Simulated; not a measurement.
# TePt: response to strain

TePt is deformed so: zz strain of -2 %. What stress and forces result, by LAPW, PAW and all-electron datasets made for the crystal?

Program: an electronic-structure code. Level of theory: DFT LDA, scalar-relativistic. These are calculated values, not measurements.

### Step 1. The structure to begin with

The structure is hexagonal, space group P6_3/mmc (No. 194). The conventional cell has a = 4.111 Å, b = 4.111 Å, c = 5.446 Å, α = 90.00°, β = 90.00°, γ = 120.00°. Te (site symmetry -6m2) has 6 Pt at 2.74 Å in its first shell of neighbours. Around Pt (site symmetry -3m) lie 2 Pt at 2.72 Å and 6 Te at 2.74 Å.

Coordinates:

```
CELL_PARAMETERS angstrom
4.11100 0.00000 0.00000
-2.05550 3.56023 0.00000
0.00000 0.00000 5.44600
ATOMIC_POSITIONS crystal
Te 0.33333 0.66667 0.25000
Te 0.66667 0.33333 0.75000
Pt 0.00000 0.00000 0.00000
Pt 0.00000 0.00000 0.50000
```

Atoms are numbered in the order of the input: Te1, Te2, Pt3, Pt4.

### Step 2. The deformed structure

Space group P6_3/mmc before, P6_3/mmc after.

### Step 3. LAPW, all electrons

input.yaml

```yaml
crystal:
  lattice:
    - [4.1109998117, 0.0, 0.0]
    - [-2.0554999058, 3.5602302718, 0.0]
    - [0.0, 0.0, 5.33708]
  atoms:
    - { symbol: Te, position: [0.3333333333, 0.6666666667, 0.25] }
    - { symbol: Te, position: [0.6666666667, 0.3333333333, 0.75] }
    - { symbol: Pt, position: [0.0, 0.0, 0.0] }
    - { symbol: Pt, position: [0.0, 0.0, 0.5] }
kpoints:
  mp_grid: { grid: [9, 9, 6] }
  band_path:
    path:
      - [0.0, 0.0, 0.0]
      - [0.5, 0.0, 0.0]
      - [0.3333333333, 0.3333333333, 0.0]
      - [0.0, 0.0, 0.0]
      - [0.0, 0.0, 0.5]
      - [0.5, 0.0, 0.5]
      - [0.3333333333, 0.3333333333, 0.5]
      - [0.0, 0.0, 0.5]
      - [0.5, 0.0, 0.5]
    npoints: 5
scf:
  occupations: { method: fermi_dirac, width: 0.05 }
hamiltonian:
  xc: lda
  pseudopotentials: { kind: all_electron, lapw: { basis_error: 0.001 } }
output:
  forces: true
  stress: true
  eigenvalues: true
```

Launch:

```bash
$ dft run input.yaml --threads 1 --pin off --max-ram 4096MiB --backend cpu --events-out ev --progress --plain --runs-dir out
```

The log of the run, shortened:

```text
LAPW: plane waves up to 8.810 Å⁻¹, error target 1.0e-3 eV per atom; small_component_spin mean_spin; Te in spheres of 1.334 Å, 24 of its electrons in bands, Dirac shells []; Pt in spheres of 1.334 Å, 42 of its electrons in bands, Dirac shells []
[...]
Pseudopotentials: kind: all_electron
Pseudopotential: Te, LAPW, valence charge 24, Koelling and Harmon's equation, gaussian nucleus
Pseudopotential: Pt, LAPW, valence charge 42, Koelling and Harmon's equation, gaussian nucleus
Functional definition: SPW92
[...]
Crystal: 4 atoms, lattice volume = 78.114 Å³
Basis set: ecut = 295.74198418003294 eV, 891 PW (Γ), exchange–correlation at level 2
Bands: 80, of which v1, the nominal top of the filled ones, is band 66 counted from 1 (65 counted from 0)
Symmetry: 24 space group operations
Space group: P63/mmc (ITA 194), of the structure as read, at distance tolerance 4.3e-5 Å
k-points: 48 of 486
[...]
SCF iter   1: F=—  HF=-1370823.508476 eV  |F-HF|=—  |Δ(HF+E_count)|=         —  Δρ=2.18e-2  dr2=2.09e-1  ethr=1.58e-4  ⟨swp⟩=3.0  Hψ=24792  notcnv=0
[...]
the basis was enlarged: its passes take 436.5 KiB over the memory plan, 1 of 1 planned eigensolver slots
[...]
SCF iter   7: F=-1370823.121298 eV  HF=-1370823.121298 eV  |F-HF|=6.98e-10  |Δ(HF+E_count)|=   5.76e-7  Δρ=6.94e-6  dr2=1.99e-8  ethr=4.12e-10  ⟨swp⟩=2.0  Hψ=11056  notcnv=0
[...]
NSCF: frozen V_eff on 41 k-points
SCF converged after 7 iterations
Free energy (F): -1370823.121298 eV
[...]
E sigma→0 (E₀):  -1370823.112609 eV
Entropy (-TS):   -0.017379 eV (-4.345 meV/atom)
Fermi energy:    21.839793 eV
[...]
--- Forces (eV/Å), atoms counted from 1 ---
  atom   1  Te    -0.00000000     0.00000000     0.00000000
  atom   2  Te     0.00000000    -0.00000000     0.00000000
  atom   3  Pt     0.00000000     0.00000000     0.00000000
  atom   4  Pt     0.00000000     0.00000000     0.00000000
[...]
--- Stress (GPa, compression-positive) ---
       11.852335       0.000000       0.000000
        0.000000      11.852335       0.000000
        0.000000       0.000000      14.726843
  P = ⅓ Tr σ = 12.8105 GPa (128.105 kbar)
--- Band table (eV; the first three rows and the last of 48) ---
[...]
```

Wall time 2.2 min (1 thread of Arm Neoverse V1, shared host); peak memory 0.79 GiB.

Read from it: pressure 12.81 GPa; no gap.

### Step 4. PAW on the default files

input.yaml

```yaml
crystal:
  lattice:
    - [4.1109998117, 0.0, 0.0]
    - [-2.0554999058, 3.5602302718, 0.0]
    - [0.0, 0.0, 5.33708]
  atoms:
    - { symbol: Te, position: [0.3333333333, 0.6666666667, 0.25] }
    - { symbol: Te, position: [0.6666666667, 0.3333333333, 0.75] }
    - { symbol: Pt, position: [0.0, 0.0, 0.0] }
    - { symbol: Pt, position: [0.0, 0.0, 0.5] }
kpoints:
  mp_grid: { grid: [9, 9, 6] }
scf:
  occupations: { method: fermi_dirac, width: 0.05 }
hamiltonian:
  xc: lda
  pseudopotentials: { kind: paw }
output:
  forces: true
  stress: true
  eigenvalues: true
  efg: { contact_densities: true }
  write_density: true
  write_potential: true
  elf: true
  volumetric_format: npy
```

Launch:

```bash
$ dft run input.yaml --threads 1 --pin off --max-ram 4096MiB --backend cpu --events-out ev --progress --plain --runs-dir out
```

The log of the run, shortened:

```text
Te, Pt: output.efg is read without spin–orbit coupling, which moves field gradients at and beside such atoms by some per cent and up to a factor of two; PAW files take it under magnetization.noncollinear and magnetization.spin_orbit
[...]
Pseudopotentials: kind: paw
Pseudopotential: Te, paw, valence charge 16, recommended cutoff 420 eV (normal)
Pseudopotential: Pt, paw, valence charge 18, recommended cutoff 420 eV (normal)
Functional definition: SPW92
[...]
Crystal: 4 atoms, lattice volume = 78.114 Å³
Basis set: ecut = 420 eV, 1529 PW (Γ)
Bands: 41, of which v1, the nominal top of the filled ones, is band 34 counted from 1 (33 counted from 0)
Symmetry: 24 space group operations
Space group: P63/mmc (ITA 194), of the structure as read, at distance tolerance 4.3e-5 Å
k-points: 48 of 486
[...]
--- Stress (GPa, compression-positive) ---
       11.819841      -0.000000       0.000000
        0.000000      11.819841       0.000000
        0.000000       0.000000      14.708210
  P = ⅓ Tr σ = 12.7826 GPa (127.826 kbar)
--- PAW observables at the nuclei: V_zz in 10²¹ V/m², potentials from the cell's mean, atoms counted from 1 ---
  atom   1  Te V_zz =    -8.695850   η = 0.0000   by run symmetry: allowed
            electrostatic potential = -8657.615623 V   contact ρ = 1462994.583234 e/Å³
  atom   2  Te V_zz =    -8.695850   η = 0.0000   by run symmetry: allowed
            electrostatic potential = -8657.615623 V   contact ρ = 1462994.583234 e/Å³
  atom   3  Pt V_zz =    -9.659458   η = 0.0000   by run symmetry: allowed
            electrostatic potential = -16122.492653 V   contact ρ = 12038565.999813 e/Å³
  atom   4  Pt V_zz =    -9.659458   η = 0.0000   by run symmetry: allowed
            electrostatic potential = -16122.492653 V   contact ρ = 12038565.999813 e/Å³
--- Band table (eV; the first three rows and the last of 48) ---
[...]
```

Run time: 14 s. Hardware: 1 thread of Arm Neoverse V1, shared host; peak memory 0.47 GiB.

Result: pressure 12.78 GPa; no gap; Vzz Te1 -8.70 (η = 0.00), Pt3 -9.66 (η = 0.00) (10²¹ V/m²).

Density in a lattice plane of the grid's cell (edges 4.11 and 5.34 Å, at 0.000 of the third edge), which holds Pt.

Ten even steps from '0' (0.14 e/Å³) to '9' (12.03 e/Å³):
```
875200000000000257
542100000000000124
110000000000000001
000000000000000000
000000000000000000
000000000000000000
110000000000000001
542100000000000124
875200000000000257
986310000000001368
875200000000000257
542100000000000124
110000000000000001
000000000000000000
000000000000000000
000000000000000000
110000000000000001
542100000000000124
875200000000000257
996310000000001369
```
Columns run along the first of these edges and rows up along the second, over one cell in 18 and 20 even steps from the bottom left corner. Atoms in the plane (fractional): Pt at (0.00, 0.00), Pt at (0.00, 0.50).

ELF in the same plane.

Ten even steps from ' ' (0.16) to '@' (0.68):
```
@@@@@@**==::::....  ....::::==**@@@@
%%%%##++--::::::::::::::::::--++##%%
++==--::::::--==========--::::::--==
::::::..::::--==++++++==--::::..::::
::::::....::====++++++====::::..::::
::::....::::--==++++++==--::::....::
++++--::::::--==========--::::::--++
%%%%##++--::::::::::::::::::--++##%%
@@@@@@**==::::....  ....::::==**@@@@
@@@@@@##==::::..      ..::::==##@@@@
@@@@@@**==::::....  ....::::==**@@@@
%%%%##++--::::::::::::::::::--++##%%
++++--::::::--==========--::::::--++
::::....::::--==++++++==--::::....::
::::::..::::====++++++====::....::::
::::::..::::--==++++++==--::::..::::
++==--::::::--==========--::::::--==
%%%%##++--::::::::::::::::::--++##%%
@@@@@@**==::::....  ....::::==**@@@@
@@@@@@##==::::..      ..::::==##@@@@
```
Columns run along the first of these edges and rows up along the second, over one cell in 18 and 20 even steps from the bottom left corner. Atoms in the plane (fractional): Pt at (0.00, 0.00), Pt at (0.00, 0.50).

Both are smooth fields of the valence electrons: close to the nuclei they are not physical.

Outside the cores ELF peaks at 0.52 beside Te, off the lines to its neighbours, 1.2 Å from Te; 0.51 in the shell around Te, 1.1 Å from Te.

### Step 5. All-electron PAW on datasets made for the crystal

input.yaml: that of step 4 with these lines changed.

```diff
@@ -16,3 +16,3 @@
   xc: lda
-  pseudopotentials: { kind: paw }
+  pseudopotentials: { kind: all_electron, datasets: crystal }
 output:
@@ -22,5 +22 @@
   efg: { contact_densities: true }
-  write_density: true
-  write_potential: true
-  elf: true
-  volumetric_format: npy
```

Launch:

```bash
$ dft run input.yaml --threads 1 --pin off --max-ram 4096MiB --backend cpu --events-out ev --progress --plain --runs-dir out
```

The log of the run:

```text
hamiltonian.pseudopotentials.datasets: crystal makes datasets for this crystal and solves the spheres of its atoms anew in each pass: cutoff 280.0 eV, the density's 1120.0 eV; for an error of 0.50 meV an atom under PBE, 2.0 meV for the cell; an energy difference from a run of another recipe may be off by several times the error for the cell, under r2SCAN by more, where some 0.1 meV an atom stays at smaller errors; Te in spheres of 1.376 Å, 6 of its electrons in bands, 10 on its site; Pt in spheres of 1.334 Å, 10 of its electrons in bands, 8 on its site; only band paths and densities of states list, in semicore columns, the levels of the semicore shells that are solved separately: 4d of Te, 5s of Pt, 5p of Pt
band count auto-derived: 21 (N_el = 32.0; filled up to band 16; 20 by the electrons, moments and atoms)
Te, Pt: output.efg is read without spin–orbit coupling, which moves field gradients at and beside such atoms by some per cent and up to a factor of two; PAW files take it under magnetization.noncollinear and magnetization.spin_orbit
Engine: dft
Pseudopotentials: kind: all_electron
Pseudopotential: Te, paw, valence charge 16, recommended cutoff 280 eV (normal), Koelling and Harmon's equation, gaussian nucleus
Pseudopotential: Pt, paw, valence charge 18, recommended cutoff 280 eV (normal), Koelling and Harmon's equation, gaussian nucleus
Functional definition: SPW92
  exchange = slater_x
  correlation = pw_c
Crystal: 4 atoms, lattice volume = 78.114 Å³
Basis set: ecut = 280 eV, 855 PW (Γ)
Bands: 21, of which v1, the nominal top of the filled ones, is band 16 counted from 1 (15 counted from 0)
Symmetry: 24 space group operations
Space group: P63/mmc (ITA 194), of the structure as read, at distance tolerance 4.3e-5 Å
k-points: 48 of 486
Non-local potential: Te, projectors of the file, l = 0: 1, l = 1: 1
Non-local potential: Pt, projectors of the file, l = 0: 1, l = 1: 1, l = 2: 2
PAW form: soft (Blöchl's): semilocal exchange-correlation on the pseudo side does not see the compensation charge
PAW one-centre angular grid: Te, 110 points (default); XC on its mesh's 1857 points in the sphere
PAW one-centre angular grid: Pt, 590 points (default); XC on its mesh's 1805 points in the sphere
Initial density: superposition of atomic densities (neutral atoms: chi_scale 0, normalization atom)
Initial wavefunctions: pseudopotential atomic-orbital guess
Functional: x = slater, c = lda
iter 1 solved again at ethr=1.10e-2 eV; its pass at ethr=1.00e-1 eV (dr2=3.52e0 eV) is discarded
SCF iter   1: F=—  HF=-1370823.782606 eV  |F-HF|=—  |Δ(HF+E_count)|=         —  Δρ=5.94e-2  dr2=2.45e0  ethr=1.10e-2  ⟨swp⟩=3.6  Hψ=6213  notcnv=0
preconditioner: auto → Kerker (q_TF=auto, 2.351 Å⁻¹)  [metal: Δε(μ)=0.060 eV  Ē_g=8.202 eV  σ=0.050 eV  W_gap=0.29  n_scr=20 (ndim 8)  ℏωp=23.8 eV  f_vac=0.000  D(μ)=2.28/eV (n_scr^D=20)]
SCF iter   2: F=—  HF=-1370823.338183 eV  |F-HF|=—  |Δ(HF+E_count)|=   4.44e-1  Δρ=2.91e-2  dr2=5.59e-1  ethr=7.65e-3  ⟨swp⟩=2.0  Hψ=2017  notcnv=0  defer=1
SCF iter   3: F=—  HF=-1370823.114552 eV  |F-HF|=—  |Δ(HF+E_count)|=   2.24e-1  Δρ=7.80e-3  dr2=7.86e-2  ethr=1.75e-3  ⟨swp⟩=3.1  Hψ=2473  notcnv=0  defer=2
iter 4 solved again at ethr=1.48e-5 eV; its pass at ethr=2.46e-4 eV (dr2=4.73e-3 eV) is discarded
SCF iter   4: F=—  HF=-1370823.122902 eV  |F-HF|=—  |Δ(HF+E_count)|=   8.35e-3  Δρ=2.36e-3  dr2=4.44e-3  ethr=1.48e-5  ⟨swp⟩=2.1  Hψ=4565  notcnv=0  defer=2
SCF iter   5: F=—  HF=-1370823.122108 eV  |F-HF|=—  |Δ(HF+E_count)|=   7.94e-4  Δρ=8.50e-4  dr2=1.06e-3  ethr=1.39e-5  ⟨swp⟩=2.9  Hψ=1894  notcnv=0  defer=1
SCF iter   6: F=—  HF=-1370823.121957 eV  |F-HF|=—  |Δ(HF+E_count)|=   1.51e-4  Δρ=6.15e-4  dr2=3.03e-4  ethr=3.32e-6  ⟨swp⟩=2.8  Hψ=2327  notcnv=0  defer=1
SCF iter   7: F=—  HF=-1370823.121920 eV  |F-HF|=—  |Δ(HF+E_count)|=   3.70e-5  Δρ=3.20e-4  dr2=8.99e-5  ethr=9.46e-7  ⟨swp⟩=2.0  Hψ=1793  notcnv=0  defer=1
SCF iter   8: F=—  HF=-1370823.121905 eV  |F-HF|=—  |Δ(HF+E_count)|=   1.55e-5  Δρ=4.07e-5  dr2=1.79e-6  ethr=2.81e-7  ⟨swp⟩=2.0  Hψ=1792  notcnv=0  defer=1
SCF iter   9: F=—  HF=-1370823.121905 eV  |F-HF|=—  |Δ(HF+E_count)|=   1.98e-7  Δρ=1.05e-5  dr2=1.46e-7  ethr=5.59e-9  ⟨swp⟩=3.2  Hψ=2442  notcnv=0  defer=1
SCF iter  10: F=-1370823.121905 eV  HF=-1370823.121905 eV  |F-HF|=1.07e-8  |Δ(HF+E_count)|=   3.82e-8  Δρ=4.05e-6  dr2=1.66e-8  ethr=4.58e-10  ⟨swp⟩=3.0  Hψ=2096  notcnv=0
SCF 1 converged in 10 iterations: F = -1370823.121908 eV  dr2 = 1.66e-8
  Residual-converged pass: ⟨swp⟩=3.2  Hψ=2325  notcnv=0  max |occ|·‖R‖ = 6.6e-6 eV (tolerance 6.7e-6 eV)  dr2=1.68e-8  dr2_onsite=8.32e-9  max |Δocc| = 1.9e-9
SCF converged after 10 iterations
Free energy (F): -1370823.121908 eV
Harris-Foulkes:  -1370823.121908 eV  (|F-HF|=1.07e-8)
Internal energy: -1370823.104529 eV  (E = F + TS)
E sigma→0 (E₀):  -1370823.113218 eV
Entropy (-TS):   -0.017379 eV (-4.345 meV/atom)
Past the cutoff: the bands carry plane waves up to 1.75 times it, of which those up to 1.5 times it add -0.000294 eV an atom, each by itself; the spheres take 0.000328 eV an atom off the energy for waves past 1.75 times it
By the cutoff:   a pressure is off by up to 0.008 GPa (1.2 times the spheres' own share and the shells' term, over an atom's volume, and 0.004 GPa: a bound that held against runs at twice the plane waves)
Past the cutoffs: a stress includes 0.0018 GPa for waves and charges beyond them, in addition to the slope of what the spheres take
In the spheres:  the bands' charges fall short by 6.8e-7 e at most (sound up to 1e-3), those of shells solved beside the bands by 2.6e-7 e (sound up to 5e-4)
Fermi energy:    21.839831 eV
--- Per-component energies (eV) ---
  The terms above E_closure are by the made datasets' own strengths, without shells solved beside the bands.
--- Forces (eV/Å), atoms counted from 1 ---
  atom   1  Te    -0.00000000     0.00000000     0.00000000
  atom   2  Te     0.00000000    -0.00000000     0.00000000
  atom   3  Pt     0.00000000    -0.00000000     0.00000000
  atom   4  Pt    -0.00000000    -0.00000000     0.00000000
  max |Σ_I F_I| component: 1.85e-17 eV/Å
--- Stress (GPa, compression-positive) ---
       11.852941       0.000000       0.000000
        0.000000      11.852941       0.000000
        0.000000       0.000000      14.726734
  P = ⅓ Tr σ = 12.8109 GPa (128.109 kbar)
  It holds what live shells' own plane waves past their cutoff add
--- PAW observables at the nuclei: V_zz in 10²¹ V/m², potentials from the cell's mean, atoms counted from 1 ---
  atom   1  Te V_zz =    -8.466179   η = 0.0000   by run symmetry: allowed
            electrostatic potential = -8653.399993 V   contact ρ = 1462799.352485 e/Å³
  atom   2  Te V_zz =    -8.466179   η = 0.0000   by run symmetry: allowed
            electrostatic potential = -8653.399993 V   contact ρ = 1462799.352485 e/Å³
  atom   3  Pt V_zz =    -9.754693   η = 0.0000   by run symmetry: allowed
            electrostatic potential = -16115.933355 V   contact ρ = 12031205.069242 e/Å³
  atom   4  Pt V_zz =    -9.754693   η = 0.0000   by run symmetry: allowed
            electrostatic potential = -16115.933355 V   contact ρ = 12031205.069242 e/Å³
--- Band table (eV; the first three rows and the last of 48) ---
  k-point 0: bands = ["6.8840", "10.2014", "13.8548", "14.9035", "14.9035", "15.4383", "16.9813", "16.9813", "17.9863", "17.9863", "19.7550", "19.7550", "20.0016", "20.0016", "22.1488", "22.7337", "23.2478", "24.0231", "24.3221"]
  k-point 1: bands = ["7.0233", "9.7599", "14.4324", "15.0325", "15.0325", "15.6804", "17.0973", "17.0973", "17.5785", "17.5785", "19.1717", "19.1717", "20.8590", "20.8590", "21.2198", "21.5938", "24.1388", "24.1813", "24.1813"]
  k-point 2: bands = ["7.4317", "8.9053", "15.4113", "15.4113", "15.6365", "16.3075", "16.7825", "16.7825", "17.4326", "17.4326", "18.5555", "18.5555", "19.8078", "20.0878", "21.9533", "21.9533", "23.7349", "23.7349", "25.2298"]
  k-point 47: bands = ["9.1551", "9.1551", "14.8253", "14.8253", "14.9989", "14.9989", "16.5336", "16.5336", "17.9012", "17.9012", "18.1741", "18.1741", "19.2800", "19.2800", "19.6283", "19.6283", "24.6763", "24.6763", "26.2381"]
```

Run time: 26 s. Hardware: 1 thread of Arm Neoverse V1, shared host; peak memory 0.76 GiB.

Result: pressure 12.81 GPa; no gap; Vzz Te1 -8.47 (η = 0.00), Pt3 -9.75 (η = 0.00) (10²¹ V/m²).

### Step 6. Side by side

Stress (GPa, compression positive):

```csv
method,xx,yy,zz,yz,xz,xy
LAPW,11.85,11.85,14.73,0.00,0.00,0.00
PAW,11.82,11.82,14.71,0.00,0.00,0.00
crystal datasets,11.85,11.85,14.73,0.00,0.00,0.00
```

| method | pressure (GPa) | Vzz Te1 (10²¹ V/m²) | Vzz Pt3 (10²¹ V/m²) | SCF cycles, by the record's count |
| --- | --- | --- | --- | --- |
| LAPW | 12.81 | – | – | 7 |
| PAW | 12.78 | -8.70 | -9.66 | 6 |
| crystal datasets | 12.81 | -8.47 | -9.75 | 10 |

### Step 7. What came out

| quantity | value |
| --- | --- |
| pressure | LAPW 12.81, PAW 12.78, crystal datasets 12.81 GPa |
| largest shear or deviatoric stress (LAPW) | 1.92 GPa |

**Reading.** The largest part of the stress beyond the pressure is 1.92 GPa in size, in the zz component; the atoms are carried along and not relaxed. No run of the undeformed cell stands beside it, so pressure and stress hold what the given cell had before the change, as far as its symmetry allows. PAW: stress within 0.04 GPa of LAPW. Crystal datasets: stress within 0.01 GPa of LAPW. Spin-orbit coupling is left out, though the cell holds Pt; in elements this heavy it can shift bands and gaps by tenths of an eV.
